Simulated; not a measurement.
# Molecular dynamics of Li3Sc4Si4O16

Input file:

```yaml
crystal:
  lattice:
    - [10.389264, 0.0, 0.0]
    - [0.0, 5.948395, 0.0]
    - [0.0, 0.0, 4.801035]
  atoms:
    - { symbol: Li, position: [0.00461039, 0.54423223, 0.01154188] }
    - { symbol: Li, position: [0.47737218, 0.03527973, 0.46496228] }
    - { symbol: Li, position: [0.50104107, 0.56885503, 0.46910103] }
    - { symbol: Sc, position: [0.28441326, 0.76512535, 0.01528735] }
    - { symbol: Sc, position: [0.73938609, 0.24987515, 1.01040472] }
    - { symbol: Sc, position: [0.22387025, 0.23563989, 0.50356917] }
    - { symbol: Sc, position: [0.76038847, 0.71436092, 0.48509517] }
    - { symbol: Si, position: [0.10073137, 0.74493735, 0.57284167] }
    - { symbol: Si, position: [0.9142016, 0.23665888, 0.44125324] }
    - { symbol: Si, position: [0.4003849, 0.28666222, 0.05390535] }
    - { symbol: Si, position: [0.59385942, 0.76121648, 0.92643716] }
    - { symbol: O, position: [0.1324467, 0.73744297, 0.25304288] }
    - { symbol: O, position: [0.89665051, 0.26904743, 0.77488058] }
    - { symbol: O, position: [0.38633062, 0.3180388, 0.72783336] }
    - { symbol: O, position: [0.57162031, 0.77319322, 0.25547535] }
    - { symbol: O, position: [0.45143021, 0.75324747, 0.77212654] }
    - { symbol: O, position: [0.54102819, 0.20100291, 0.13183873] }
    - { symbol: O, position: [0.05209877, 0.23034945, 0.30302144] }
    - { symbol: O, position: [0.94648328, 0.7428338, 0.62502743] }
    - { symbol: O, position: [0.17472836, 0.96253088, 0.70896931] }
    - { symbol: O, position: [0.83097242, 0.44513286, 0.32205057] }
    - { symbol: O, position: [0.32575331, 0.05858539, 0.2027663] }
    - { symbol: O, position: [0.66350827, 0.50968654, 0.79366874] }
    - { symbol: O, position: [0.81213009, 0.04143026, 0.32812257] }
    - { symbol: O, position: [0.15768693, 0.54322544, 0.75523107] }
    - { symbol: O, position: [0.69402336, 0.93062795, 0.79896798] }
    - { symbol: O, position: [0.33172007, 0.465869, 0.2399967] }
basis:
  ecutwfc: 250.0
kpoints:
  mp_grid: { grid: [1, 2, 2] }
hamiltonian:
  xc: lda
scf:
  occupations: { method: fermi_dirac, width: 0.05 }
  lower_state_search: "off"
  max_iter: 89
md:
  timestep: 1
  n_steps: 200
  ensemble: nvt_langevin
  temperature: 1920.0
  initial_velocities: maxwell_boltzmann
  seed: 691262
  friction: 0.02
```

Launched with:

```bash
$ dft run input.yaml --threads 1 --pin off --max-ram 3072MiB --backend cpu --events-out ev --progress --plain --runs-dir out
```

It goes on from the last frame of an earlier run, with new velocities.

Output, in part (step lines):

```
md step     0: t =     0.00 fs  T =  1848.9 K  F+E_penalty+E_count = -20283.49878428 eV  E_kin = 6.452659 eV  (15 SCF iters)
md step     1: t =     1.00 fs  T =  1784.9 K  F+E_penalty+E_count = -20283.38750089 eV  E_kin = 6.229378 eV  (11 SCF iters)
md step     2: t =     2.00 fs  T =  1536.5 K  F+E_penalty+E_count = -20283.20032273 eV  E_kin = 5.362317 eV  (12 SCF iters)
md step     3: t =     3.00 fs  T =  1427.1 K  F+E_penalty+E_count = -20282.96958859 eV  E_kin = 4.980471 eV  (12 SCF iters)
md step     4: t =     4.00 fs  T =  1415.0 K  F+E_penalty+E_count = -20282.71962353 eV  E_kin = 4.938225 eV  (11 SCF iters)
md step     5: t =     5.00 fs  T =  1468.6 K  F+E_penalty+E_count = -20282.47435317 eV  E_kin = 5.125309 eV  (8 SCF iters)
md step     6: t =     6.00 fs  T =  1275.5 K  F+E_penalty+E_count = -20282.26399449 eV  E_kin = 4.451485 eV  (8 SCF iters)
md step     7: t =     7.00 fs  T =  1285.7 K  F+E_penalty+E_count = -20282.12047738 eV  E_kin = 4.487124 eV  (9 SCF iters)
[... lines left out ...]
md step   200: t =   200.00 fs  T =  1692.5 K  F+E_penalty+E_count = -20282.01743763 eV  E_kin = 5.906896 eV  (13 SCF iters)
```

The steps, from the saved trajectory:

```csv
time (fs),T (K),potential energy less start (eV)
0.0,1849,0.000
6.0,1275,1.235
12.0,1203,1.365
18.0,1545,1.284
24.0,1556,1.209
30.0,1460,1.161
36.0,1742,0.917
42.0,1526,1.462
48.0,1549,2.304
54.0,1327,2.227
60.0,1521,1.941
66.0,1614,2.315
72.0,1294,2.160
78.0,1229,1.568
84.0,1178,2.063
90.0,1113,2.753
96.0,1265,2.340
102.0,1662,1.974
108.0,1555,2.231
114.0,1621,1.952
120.0,1359,2.299
126.0,1482,1.708
132.0,1885,1.159
138.0,1849,1.464
144.0,1777,2.045
150.0,1955,1.766
156.0,1502,2.936
162.0,1303,3.166
168.0,1497,1.832
174.0,1980,0.890
180.0,1776,0.571
186.0,1516,1.281
192.0,1410,1.958
198.0,1689,1.329
```

All steps were run. The mean temperature of the second half is 15 % below the set value. A run of 0.2 ps of so small a system gives no equilibrium averages. The plane-wave cutoff is below what these datasets need, so energies and pressures aren't converged. Limits of this set-up: coarse k mesh, odd electron count without spin.

Mean squared displacements from the first frame to the last, about the centre of mass: Li 0.38 Å², Sc 0.12 Å², Si 0.07 Å², O 0.18 Å².

Last frame:

```xyz
27
Lattice="10.3893 0.0000 0.0000 0.0000 5.9484 0.0000 0.0000 0.0000 4.8010" Properties=species:S:1:pos:R:3
Li -0.066 3.122 -0.166
Li 4.947 0.296 2.868
Li 5.269 3.226 2.425
Sc 2.552 4.530 -0.011
Sc 7.503 1.915 4.416
Sc 1.951 1.443 2.329
Sc 7.745 4.874 2.001
Si 0.696 4.540 2.726
Si 9.215 1.832 1.781
Si 4.103 1.673 0.295
Si 6.138 4.746 4.276
O 0.973 4.415 1.104
O 9.165 2.072 3.301
O 3.993 1.466 3.514
O 6.074 4.875 1.071
O 4.520 4.700 3.921
O 5.651 1.833 0.979
O 0.274 1.916 1.261
O 9.593 4.538 3.106
O 1.352 5.909 3.325
O 8.563 3.142 0.966
O 3.318 0.339 1.139
O 6.983 3.554 3.471
O 7.955 0.642 1.331
O 1.500 3.115 3.511
O 6.762 6.173 3.450
O 3.282 2.964 0.937
```

Time of the run: 8.2 min on 1 thread of Intel(R) Xeon(R) 6975P-C (Granite Rapids), with other jobs on the host, peak memory 0.67 GiB.
